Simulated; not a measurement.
# NbTe4: one candidate structure, part 3 of 4

Where does NbTe4 go from the start given, structure reported for this formula (P4cc, No. 103)?

DFT PBE, scalar-relativistic, plane waves, PAW. Earlier steps stand in the parts before.

## Step 4: Relaxing cell and atoms

Contents of input.yaml:

```yaml
crystal:
  lattice:
    - [6.6189704952, 0.0, 0.0]
    - [0.0, 6.6189704952, 0.0]
    - [0.0, 0.0, 6.9363027848]
  atoms:
    - { symbol: Nb, position: [0.0, 0.0, 0.25] }
    - { symbol: Nb, position: [0.0, 0.0, 0.75] }
    - { symbol: Te, position: [0.1405558031, 0.3225446118, 0.0] }
    - { symbol: Te, position: [0.6774553882, 0.1405558031, 0.0] }
    - { symbol: Te, position: [0.8594441969, 0.6774553882, 0.0] }
    - { symbol: Te, position: [0.3225446118, 0.8594441969, 0.0] }
    - { symbol: Te, position: [0.8594441969, 0.3225446118, 0.5] }
    - { symbol: Te, position: [0.3225446118, 0.1405558031, 0.5] }
    - { symbol: Te, position: [0.1405558031, 0.6774553882, 0.5] }
    - { symbol: Te, position: [0.6774553882, 0.8594441969, 0.5] }
basis:
  ecutwfc: 420
kpoints:
  mp_grid: { grid: [6, 6, 6] }
hamiltonian:
  xc: pbe
scf:
  occupations: { method: gaussian, width: 0.1 }
output:
  forces: true
  stress: true
  eigenvalues: true
relax:
  adjacent_minimum: "off"
  f_tol: 0.01
  max_steps: 80
  cell: { stress_tol: 0.05 }
```

The run is started by

```sh
$ dft run input.yaml --threads 1 --pin off --max-ram 2560MiB --backend cpu --events-out ev --progress --plain --runs-dir out
```

The log of the run:

```text
Warning: RAYON_NUM_THREADS=1 ignored (pool sized by the plan → 1); use --threads N
Engine: dft, aarch64-unknown-linux-gnu
Pseudopotentials: kind: paw
Pseudopotential: Nb, paw, valence charge 13, recommended cutoff 420 eV (normal), Nb.paw
Pseudopotential: Te, paw, valence charge 16, recommended cutoff 420 eV (normal), Te.paw
Functional definition: PBE
  parameter kappa = 0.804
  parameter beta = 0.06672455060314922
  exchange = pbe_x(kappa = kappa, mu = beta*pi^2/3)
  correlation = pbe_c(beta = beta)
Crystal: 10 atoms, lattice volume = 303.885 Å³
Basis set: ecut = 420 eV, 5895 PW (Γ), exchange–correlation on 90×90×96 points (8 copies of the dense FFT grid, shifted against one another)
Bands: 93, of which v1, the nominal top of the filled ones, is band 77 counted from 1 (76 counted from 0)
Symmetry: 16 space group operations
Space group: P4/mcc (ITA 124), of the structure as read, at distance tolerance 6.7e-5 Å
k-points: 40 of 216
Non-local potential: Nb, projectors of the file, l = 0: 3, l = 1: 2, l = 2: 2, l = 3: 1
Non-local potential: Te, projectors of the file, l = 0: 2, l = 1: 2, l = 2: 2, l = 3: 2
PAW form: soft (Blöchl's): semilocal exchange-correlation on the pseudo side does not see the compensation charge
PAW one-centre angular grid: Nb, 590 points (default); XC on 64 Gauss nodes
PAW one-centre angular grid: Te, 590 points (default); XC on 64 Gauss nodes
Initial density: superposition of atomic densities (neutral atoms: chi_scale 0, normalization atom), corrected by the library's trained network
Initial wavefunctions: pseudopotential atomic-orbital guess
Functional: x = pbe(κ = 0.804, μ = 0.2195149727645171), c = pbe(β = 0.06672455060314922)
SCF iter   1: F=—  HF=-64947.442703 eV  |F-HF|=—  |Δ(HF+E_count)|=         —  Δρ=3.83e-3  dr2=2.56e-2  ethr=1.77e-3  ⟨swp⟩=7.2  Hψ=15001  notcnv=0  defer=6
preconditioner: auto → LDOS  [metal: Δε(μ)=0.040 eV  Ē_g=7.595 eV  σ=0.100 eV  W_gap=0.22  n_scr=80 (ndim 8)  ℏωp=16.2 eV  f_vac=0.072  D(μ)=3.08/eV (n_scr^D=18)  β→1.0]
SCF iter   2: F=—  HF=-64947.459826 eV  |F-HF|=—  |Δ(HF+E_count)|=   1.71e-2  Δρ=1.59e-3  dr2=9.98e-3  ethr=1.66e-5  ⟨swp⟩=2.0  Hψ=7388  notcnv=0  defer=52
SCF iter   3: F=—  HF=-64947.456860 eV  |F-HF|=—  |Δ(HF+E_count)|=   2.97e-3  Δρ=5.37e-4  dr2=1.47e-3  ethr=6.48e-6  ⟨swp⟩=2.0  Hψ=6460  notcnv=0  defer=52
SCF iter   4: F=—  HF=-64947.456570 eV  |F-HF|=—  |Δ(HF+E_count)|=   2.90e-4  Δρ=1.42e-4  dr2=9.64e-5  ethr=9.51e-7  ⟨swp⟩=2.0  Hψ=6374  notcnv=0  defer=52
SCF iter   5: F=—  HF=-64947.456695 eV  |F-HF|=—  |Δ(HF+E_count)|=   1.25e-4  Δρ=3.81e-5  dr2=7.67e-6  ethr=6.26e-8  ⟨swp⟩=2.0  Hψ=4206  notcnv=0  defer=52
SCF iter   6: F=—  HF=-64947.456695 eV  |F-HF|=—  |Δ(HF+E_count)|=   3.18e-7  Δρ=1.04e-5  dr2=3.74e-7  ethr=4.98e-9  ⟨swp⟩=2.0  Hψ=4163  notcnv=0  defer=52
SCF iter   7: F=-64947.456695 eV  HF=-64947.456695 eV  |F-HF|=3.59e-9  |Δ(HF+E_count)|=   2.79e-7  Δρ=1.84e-6  dr2=7.34e-9  ethr=6.49e-11  ⟨swp⟩=11.6  Hψ=17478  notcnv=0
SCF 1 converged in 7 iterations: F = -64947.456695 eV  dr2 = 7.34e-9
relax step   1: F+E_penalty+E_count = -64947.45669536 eV  Δ(F+E_penalty+E_count) = +0.000e0 eV  max|allowed force component| = 2.039e-3 eV/Å  Δτ_max = 0.0000 Å  P = +0.018 GPa  Ω = 303.885 Å³  (7 SCF iters, dr2 threshold 1.00e-7 eV, accepted)
Crystal: 10 atoms, lattice volume = 304.076 Å³
Initial density: handed on by an earlier stage of this run
Initial wavefunctions: those handed on with the density
iter 1 solved again at ethr=5.06e-8 eV; its pass at ethr=3.10e-3 eV (dr2=7.78e-5 eV) is discarded
SCF iter   1: F=—  HF=-64947.456594 eV  |F-HF|=—  |Δ(HF+E_count)|=         —  Δρ=1.20e-4  dr2=5.39e-5  ethr=5.06e-8  ⟨swp⟩=3.0  Hψ=16840  notcnv=0
preconditioner: auto → LDOS  [metal: Δε(μ)=0.023 eV  Ē_g=7.595 eV  σ=0.100 eV  W_gap=0.13  n_scr=80 (ndim 8)  ℏωp=16.2 eV  f_vac=0.072  D(μ)=3.00/eV (n_scr^D=14)  β→1.0]
SCF iter   2: F=—  HF=-64947.456696 eV  |F-HF|=—  |Δ(HF+E_count)|=   1.02e-4  Δρ=6.42e-5  dr2=1.68e-5  ethr=3.50e-8  ⟨swp⟩=2.0  Hψ=6725  notcnv=0
SCF iter   3: F=—  HF=-64947.456678 eV  |F-HF|=—  |Δ(HF+E_count)|=   1.84e-5  Δρ=1.72e-5  dr2=1.17e-6  ethr=1.09e-8  ⟨swp⟩=2.0  Hψ=6723  notcnv=0
SCF iter   4: F=—  HF=-64947.456694 eV  |F-HF|=—  |Δ(HF+E_count)|=   1.61e-5  Δρ=3.40e-6  dr2=8.85e-8  ethr=7.59e-10  ⟨swp⟩=2.0  Hψ=6723  notcnv=0
SCF iter   5: F=—  HF=-64947.456694 eV  |F-HF|=—  |Δ(HF+E_count)|=   4.52e-9  Δρ=1.23e-6  dr2=1.35e-8  ethr=5.75e-11  ⟨swp⟩=2.0  Hψ=4562  notcnv=0
SCF iter   6: F=-64947.456694 eV  HF=-64947.456694 eV  |F-HF|=1.02e-10  |Δ(HF+E_count)|=   1.09e-9  Δρ=2.75e-7  dr2=2.02e-10  ethr=4.66e-12  ⟨swp⟩=5.8  Hψ=13234  notcnv=0
SCF 2 converged in 6 iterations: F = -64947.456694 eV  dr2 = 2.02e-10
relax step   2: F+E_penalty+E_count = -64947.45669417 eV  Δ(F+E_penalty+E_count) = +1.188e-6 eV  max|allowed force component| = 7.523e-4 eV/Å  Δτ_max = 0.0014 Å  P = -0.001 GPa  Ω = 304.076 Å³  energy of the carried Pulay correction = -3.582e-5 eV  (6 SCF iters, dr2 threshold 7.17e-9 eV, accepted)
Crystal: 10 atoms, lattice volume = 304.013 Å³
iter 1 solved again at ethr=1.38e-8 eV; its pass at ethr=3.10e-3 eV (dr2=2.13e-5 eV) is discarded
SCF iter   1: F=—  HF=-64947.456661 eV  |F-HF|=—  |Δ(HF+E_count)|=         —  Δρ=6.01e-5  dr2=1.61e-5  ethr=1.38e-8  ⟨swp⟩=3.0  Hψ=16998  notcnv=0
preconditioner: auto → LDOS  [metal: Δε(μ)=0.022 eV  Ē_g=7.597 eV  σ=0.100 eV  W_gap=0.12  n_scr=80 (ndim 8)  ℏωp=16.2 eV  f_vac=0.071  D(μ)=3.00/eV (n_scr^D=14)  β→1.0]
SCF iter   2: F=—  HF=-64947.456756 eV  |F-HF|=—  |Δ(HF+E_count)|=   9.42e-5  Δρ=3.62e-5  dr2=7.36e-6  ethr=1.05e-8  ⟨swp⟩=2.0  Hψ=5944  notcnv=0
SCF iter   3: F=—  HF=-64947.456777 eV  |F-HF|=—  |Δ(HF+E_count)|=   2.11e-5  Δρ=8.57e-6  dr2=4.21e-7  ethr=4.78e-9  ⟨swp⟩=3.0  Hψ=6785  notcnv=0
SCF iter   4: F=-64947.456777 eV  HF=-64947.456777 eV  |F-HF|=1.80e-9  |Δ(HF+E_count)|=   5.81e-8  Δρ=1.51e-6  dr2=5.62e-9  ethr=4.87e-12  ⟨swp⟩=5.5  Hψ=17573  notcnv=0
SCF 3 converged in 4 iterations: F = -64947.456777 eV  dr2 = 5.62e-9
relax step   3: F+E_penalty+E_count = -64947.45677667 eV  Δ(F+E_penalty+E_count) = -8.250e-5 eV  max|allowed force component| = 2.447e-4 eV/Å  Δτ_max = 0.0008 Å  P = -0.001 GPa  Ω = 304.013 Å³  energy of the carried Pulay correction = -2.325e-5 eV  (4 SCF iters, dr2 threshold 7.50e-9 eV, accepted)
Initial wavefunctions: pseudopotential atomic-orbital guess (no wavefunctions were taken with the density)
iter 1 solved again at ethr=1.87e-7 eV; its pass at ethr=3.10e-3 eV (dr2=2.88e-4 eV) is discarded
SCF iter   1: F=—  HF=-64947.456528 eV  |F-HF|=—  |Δ(HF+E_count)|=         —  Δρ=4.59e-5  dr2=1.39e-7  ethr=1.87e-7  ⟨swp⟩=3.9  Hψ=24317  notcnv=0
eigensolver tolerance schedule: the retry pair's looser diagonalisation over-reported the residual by 2064.77 of it (diagonalisation noise at 0.14 of the residual, at the tolerance the schedule requests for it); recorded, not acted on — ethr = c·dr2/N_el stays at c = 1.0e-1
preconditioner: auto → LDOS  [metal: Δε(μ)=0.021 eV  Ē_g=7.596 eV  σ=0.100 eV  W_gap=0.12  n_scr=80 (ndim 8)  ℏωp=16.2 eV  f_vac=0.072  D(μ)=3.00/eV (n_scr^D=14)  β→1.0]
SCF iter   2: F=—  HF=-64947.456794 eV  |F-HF|=—  |Δ(HF+E_count)|=   2.66e-4  Δρ=1.38e-6  dr2=1.25e-8  ethr=9.05e-11  ⟨swp⟩=2.9  Hψ=7320  notcnv=0
SCF iter   3: F=—  HF=-64947.456794 eV  |F-HF|=—  |Δ(HF+E_count)|=   1.08e-9  Δρ=1.38e-6  dr2=2.10e-8  ethr=8.14e-12  ⟨swp⟩=2.0  Hψ=6734  notcnv=0
SCF iter   4: F=—  HF=-64947.456794 eV  |F-HF|=—  |Δ(HF+E_count)|=   2.62e-9  Δρ=1.31e-7  dr2=1.24e-10  ethr=8.14e-12  ⟨swp⟩=2.6  Hψ=5915  notcnv=0
SCF iter   5: F=-64947.456794 eV  HF=-64947.456794 eV  |F-HF|=7.28e-12  |Δ(HF+E_count)|=  7.28e-12  Δρ=2.15e-8  dr2=1.04e-12  ethr=1.00e-12  ⟨swp⟩=7.2  Hψ=14130  notcnv=0
SCF 4 converged in 5 iterations: F = -64947.456794 eV  dr2 = 1.04e-12
relax step   4: F+E_penalty+E_count = -64947.45679423 eV  Δ(F+E_penalty+E_count) = -1.755e-5 eV  max|allowed force component| = 2.393e-4 eV/Å  Δτ_max = 0.0000 Å  P = -0.001 GPa  Ω = 304.013 Å³  stress off target by 9.16e-4 GPa  SCF on the basis re-selected at this cell (its energy is not comparable with the rows above)  (5 SCF iters)
basis re-selected at this cell: Δ(F+E_penalty+E_count) = -1.755e-5 eV, ΔP = -0.000 GPa vs the last step (what re-selecting the basis moved, of the pressure what is left beyond the Pulay correction that the steps carried, after the strain that the cell walked since its last selection, with what the two solves' SCF thresholds leave and, on support functions, any second-order correction that the steps lacked; it is no measure of the basis error at this ecutwfc). This SCF's stress stands 9.16e-4 GPa from its target on what of the cell is left free (relax.cell.stress_tol is 5.00e-2 GPa) and its largest allowed force component is 2.39e-4 eV/Å (relax.f_tol is 1.00e-2 eV/Å): within both
SCF converged after 5 iterations
Free energy (F): -64947.456794 eV
Harris-Foulkes:  -64947.456794 eV  (|F-HF|=7.28e-12)
Internal energy: -64947.441808 eV  (E = F + TS)
E sigma→0 (E₀):  -64947.449301 eV
Entropy (-TS):   -0.014987 eV (-1.499 meV/atom)
Fermi energy:    10.127534 eV
--- Per-component energies (eV) ---
  E_band       = -2318.887732
  E_kinetic    = 2229.219214
  E_local      = -13292.872638  (includes V_loc(G=0)·N_el)
  E_nonlocal   = -2242.356261
  E_hartree    = 7749.371563
  E_xc         = -1344.460323
  E_vxc        = -1257.770307  (∫ρ·V_xc dr)
  E_paw        = -43445.218154  (= ΣΔE_a)
  E_vpaw       = -3253.849341  (= ΣTr[D̂ρ^β])
  E_aug_tail   = -0.001511  (compensation charges beyond the density's cutoff)
  E_ewald      = -14601.123698
  E_smearing   = -0.014987  (= −TS)
  E_closure    = -0.000000  (closes the sum)
  Σ components = -64947.456794   (vs F -64947.456794, Δ=0.00e0)
--- Forces (eV/Å), atoms counted from 1 ---
  atom   1  Nb    -0.00000000     0.00000000     0.00000000
  atom   2  Nb     0.00000000    -0.00000000    -0.00000000
  atom   3  Te    -0.00014990    -0.00023926     0.00000000
  atom   4  Te     0.00023926    -0.00014990     0.00000000
  atom   5  Te     0.00014990     0.00023926    -0.00000000
  atom   6  Te    -0.00023926     0.00014990    -0.00000000
  atom   7  Te     0.00014990    -0.00023926     0.00000000
  atom   8  Te    -0.00023926    -0.00014990    -0.00000000
  atom   9  Te    -0.00014990     0.00023926    -0.00000000
  atom  10  Te     0.00023926     0.00014990     0.00000000
  max |Σ_I F_I| component: 2.98e-18 eV/Å
--- Stress (GPa, compression-positive) ---
       -0.000916       0.000000       0.000000
        0.000000      -0.000916      -0.000000
        0.000000      -0.000000      -0.000228
  P = ⅓ Tr σ = -0.0007 GPa (-0.007 kbar)
--- Band table (eV; the first three rows and the last of 40) ---
  k-point 0: bands = ["-45.4043", "-45.3939", "-27.1367", "-27.1355", "-27.1232", "-27.1228", "-27.0820", "-27.0820", "-27.0809", "-27.0809", "-27.0676", "-27.0676", "-27.0664", "-27.0664", "-27.0646", "-27.0645", "-27.0616", "-27.0606", "-27.0602", "-27.0599", "-27.0589", "-27.0558", "-27.0443", "-27.0443", "-27.0406", "-27.0406", "-26.9495", "-26.9495", "-26.9477", "-26.9470", "-26.9459", "-26.9451", "-26.9451", "-26.9435", "-26.9424", "-26.9420", "-26.9397", "-26.9397", "-26.9378", "-26.9366", "-26.9366", "-26.9363", "-21.6070", "-21.4667", "-21.4667", "-21.4388", "-21.4388", "-21.4363", "-3.2834", "-2.1455", "-1.1224", "-0.8231", "-0.8231", "-0.6951", "-0.4230", "-0.4230", "4.2983", "4.3533", "4.8339", "5.6389", "5.9264", "5.9264", "6.0469", "6.7006", "6.8970", "6.8970", "7.1132", "7.1132", "7.5011", "7.8258", "8.6238", "8.6477", "8.6477", "8.8342", "8.9483", "9.5072", "10.0307", "10.8723", "10.8723", "11.4096", "11.6351", "11.8080", "11.8080", "12.0299", "12.0299", "12.1808", "12.3882", "13.1552", "13.1985", "13.5354", "13.5354", "14.9545", "15.8683"]
  k-point 1: bands = ["-45.4036", "-45.3946", "-27.1366", "-27.1356", "-27.1231", "-27.1228", "-27.0820", "-27.0820", "-27.0810", "-27.0810", "-27.0676", "-27.0676", "-27.0665", "-27.0665", "-27.0646", "-27.0645", "-27.0616", "-27.0606", "-27.0602", "-27.0600", "-27.0586", "-27.0560", "-27.0441", "-27.0441", "-27.0408", "-27.0408", "-26.9492", "-26.9492", "-26.9477", "-26.9472", "-26.9455", "-26.9455", "-26.9455", "-26.9435", "-26.9425", "-26.9422", "-26.9395", "-26.9395", "-26.9376", "-26.9368", "-26.9368", "-26.9363", "-21.5957", "-21.4649", "-21.4649", "-21.4479", "-21.4407", "-21.4407", "-3.2224", "-2.2441", "-1.0938", "-0.7983", "-0.7983", "-0.7233", "-0.4521", "-0.4521", "4.3923", "4.5964", "4.7792", "5.4424", "5.8973", "5.9716", "5.9716", "6.7254", "6.7254", "6.9384", "7.3093", "7.3093", "7.7534", "7.8757", "8.4611", "8.5282", "8.5282", "8.6588", "8.7479", "9.6334", "9.9177", "10.8722", "10.8722", "11.3891", "11.4703", "11.8560", "11.8560", "11.9881", "12.2113", "12.2113", "12.4365", "13.0608", "13.3880", "13.5133", "13.5133", "15.4143", "15.9228"]
  k-point 2: bands = ["-45.4017", "-45.3965", "-27.1364", "-27.1358", "-27.1231", "-27.1229", "-27.0818", "-27.0818", "-27.0812", "-27.0812", "-27.0674", "-27.0674", "-27.0668", "-27.0668", "-27.0646", "-27.0646", "-27.0614", "-27.0606", "-27.0605", "-27.0604", "-27.0579", "-27.0564", "-27.0434", "-27.0434", "-27.0415", "-27.0415", "-26.9485", "-26.9485", "-26.9477", "-26.9475", "-26.9463", "-26.9463", "-26.9447", "-26.9433", "-26.9430", "-26.9425", "-26.9388", "-26.9388", "-26.9372", "-26.9372", "-26.9372", "-26.9365", "-21.5649", "-21.4795", "-21.4598", "-21.4598", "-21.4458", "-21.4458", "-3.0477", "-2.4908", "-1.0156", "-0.8009", "-0.7292", "-0.7292", "-0.5296", "-0.5296", "4.6603", "4.7346", "5.0941", "5.2477", "5.5470", "6.0987", "6.0987", "6.4995", "6.4995", "7.3973", "7.4746", "7.5977", "7.5977", "8.0475", "8.1055", "8.2423", "8.2423", "8.5322", "8.8326", "9.6326", "9.9490", "10.9950", "11.0277", "11.0277", "11.3163", "11.5611", "11.7397", "11.7397", "12.5399", "12.6482", "12.6482", "12.8631", "13.3748", "13.3748", "14.0597", "15.6106", "15.6106"]
  k-point 39: bands = ["-45.3991", "-45.3991", "-27.1290", "-27.1290", "-27.1290", "-27.1290", "-27.0897", "-27.0897", "-27.0865", "-27.0865", "-27.0636", "-27.0636", "-27.0635", "-27.0635", "-27.0635", "-27.0635", "-27.0593", "-27.0593", "-27.0593", "-27.0593", "-27.0564", "-27.0564", "-27.0423", "-27.0423", "-27.0416", "-27.0416", "-26.9478", "-26.9478", "-26.9462", "-26.9462", "-26.9462", "-26.9462", "-26.9454", "-26.9454", "-26.9403", "-26.9403", "-26.9401", "-26.9401", "-26.9401", "-26.9401", "-26.9363", "-26.9363", "-21.5223", "-21.5223", "-21.4529", "-21.4529", "-21.4529", "-21.4529", "-1.8891", "-1.8891", "-1.8891", "-1.8891", "-1.4754", "-1.4754", "-0.0716", "-0.0716", "5.9518", "5.9518", "5.9541", "5.9541", "5.9541", "5.9541", "6.4890", "6.4890", "7.0357", "7.0357", "7.0357", "7.0357", "7.2284", "7.2284", "8.1685", "8.1685", "8.4956", "8.4956", "8.4956", "8.4956", "9.9474", "9.9474", "10.8369", "10.8369", "11.0994", "11.0994", "11.9184", "11.9184", "12.2108", "12.2108", "12.2108", "12.2108", "13.0390", "13.0390", "14.4108", "14.4108", "16.2238"]
--- Relaxed structure (3 steps of the walk, 3 accepted, 1 SCFs on fresh bases) ---
  F+E_penalty+E_count = -64947.45679423 eV   max|allowed force component| = 2.393e-4 eV/Å   (the final SCF, on the basis selected at the relaxed cell)
  cell:  # Å, volume = 304.0128 Å³
    - [6.623239021687895, 1.4739216479763807e-34, -1.3746726525850062e-33]
    - [-1.133216141408976e-34, 6.623239021687895, 1.0073032368079789e-34]
    - [-1.3412281405767375e-33, 1.05559622175021e-34, 6.9302847381454535]
  atoms:
    - { symbol: Nb, position: [1.1466156576619104e-20, 3.276044736176878e-21, 0.25] }
    - { symbol: Nb, position: [1.1466156576619097e-20, 3.2760447361768712e-21, 0.7500000000000001] }
    - { symbol: Te, position: [0.14046403575404237, 0.32251253768926397, 9.36016001592246e-36] }
    - { symbol: Te, position: [0.6774874623107361, 0.14046403575404237, -5.051015665602656e-35] }
    - { symbol: Te, position: [0.8595359642459575, 0.6774874623107361, -1.8438322163464128e-37] }
    - { symbol: Te, position: [0.32251253768926397, 0.8595359642459575, 5.014139021275728e-35] }
    - { symbol: Te, position: [0.8595359642459575, 0.32251253768926397, 0.5] }
    - { symbol: Te, position: [0.32251253768926397, 0.14046403575404237, 0.5] }
    - { symbol: Te, position: [0.14046403575404237, 0.6774874623107361, 0.5] }
    - { symbol: Te, position: [0.6774874623107361, 0.8595359642459575, 0.5] }
```

It took 5.3 min on 1 thread of Arm Neoverse V1, shared host; peak memory 1 GiB.

Relaxation path:

| step | E - E(step 1) (eV/cell) | largest force component (eV/Å) | pressure (GPa) | volume (Å³) |
| --- | --- | --- | --- | --- |
| 1 | 0.0000 | 0.0020 | 0.02 | 303.88 |
| 2 | 0.0000 | 0.0008 | 0.00 | 304.08 |
| 3 | -0.0001 | 0.0002 | 0.00 | 304.01 |
| 4 | -0.0001 | 0.0002 | 0.00 | 304.01 |

Step 1 is the start. Step 4 repeats the geometry before it on a plane-wave basis chosen anew for that cell, so its energy need not be comparable with the rows above.

|  | before | after | change |
| --- | --- | --- | --- |
| a (Å) | 6.619 | 6.623 | +0.1 % |
| b (Å) | 6.619 | 6.623 | +0.1 % |
| c (Å) | 6.936 | 6.930 | -0.1 % |
| volume (Å³/atom) | 30.39 | 30.40 | 0.0 % |
| shortest distance (Å) | 2.904 | 2.903 | 0.0 % |
| space group (0.01 Å) | P4/mcc | P4/mcc | same |

The run keeps the 16 symmetry operations of the start, so it could not have lowered the symmetry.

(Continued in part 4 of 4.)
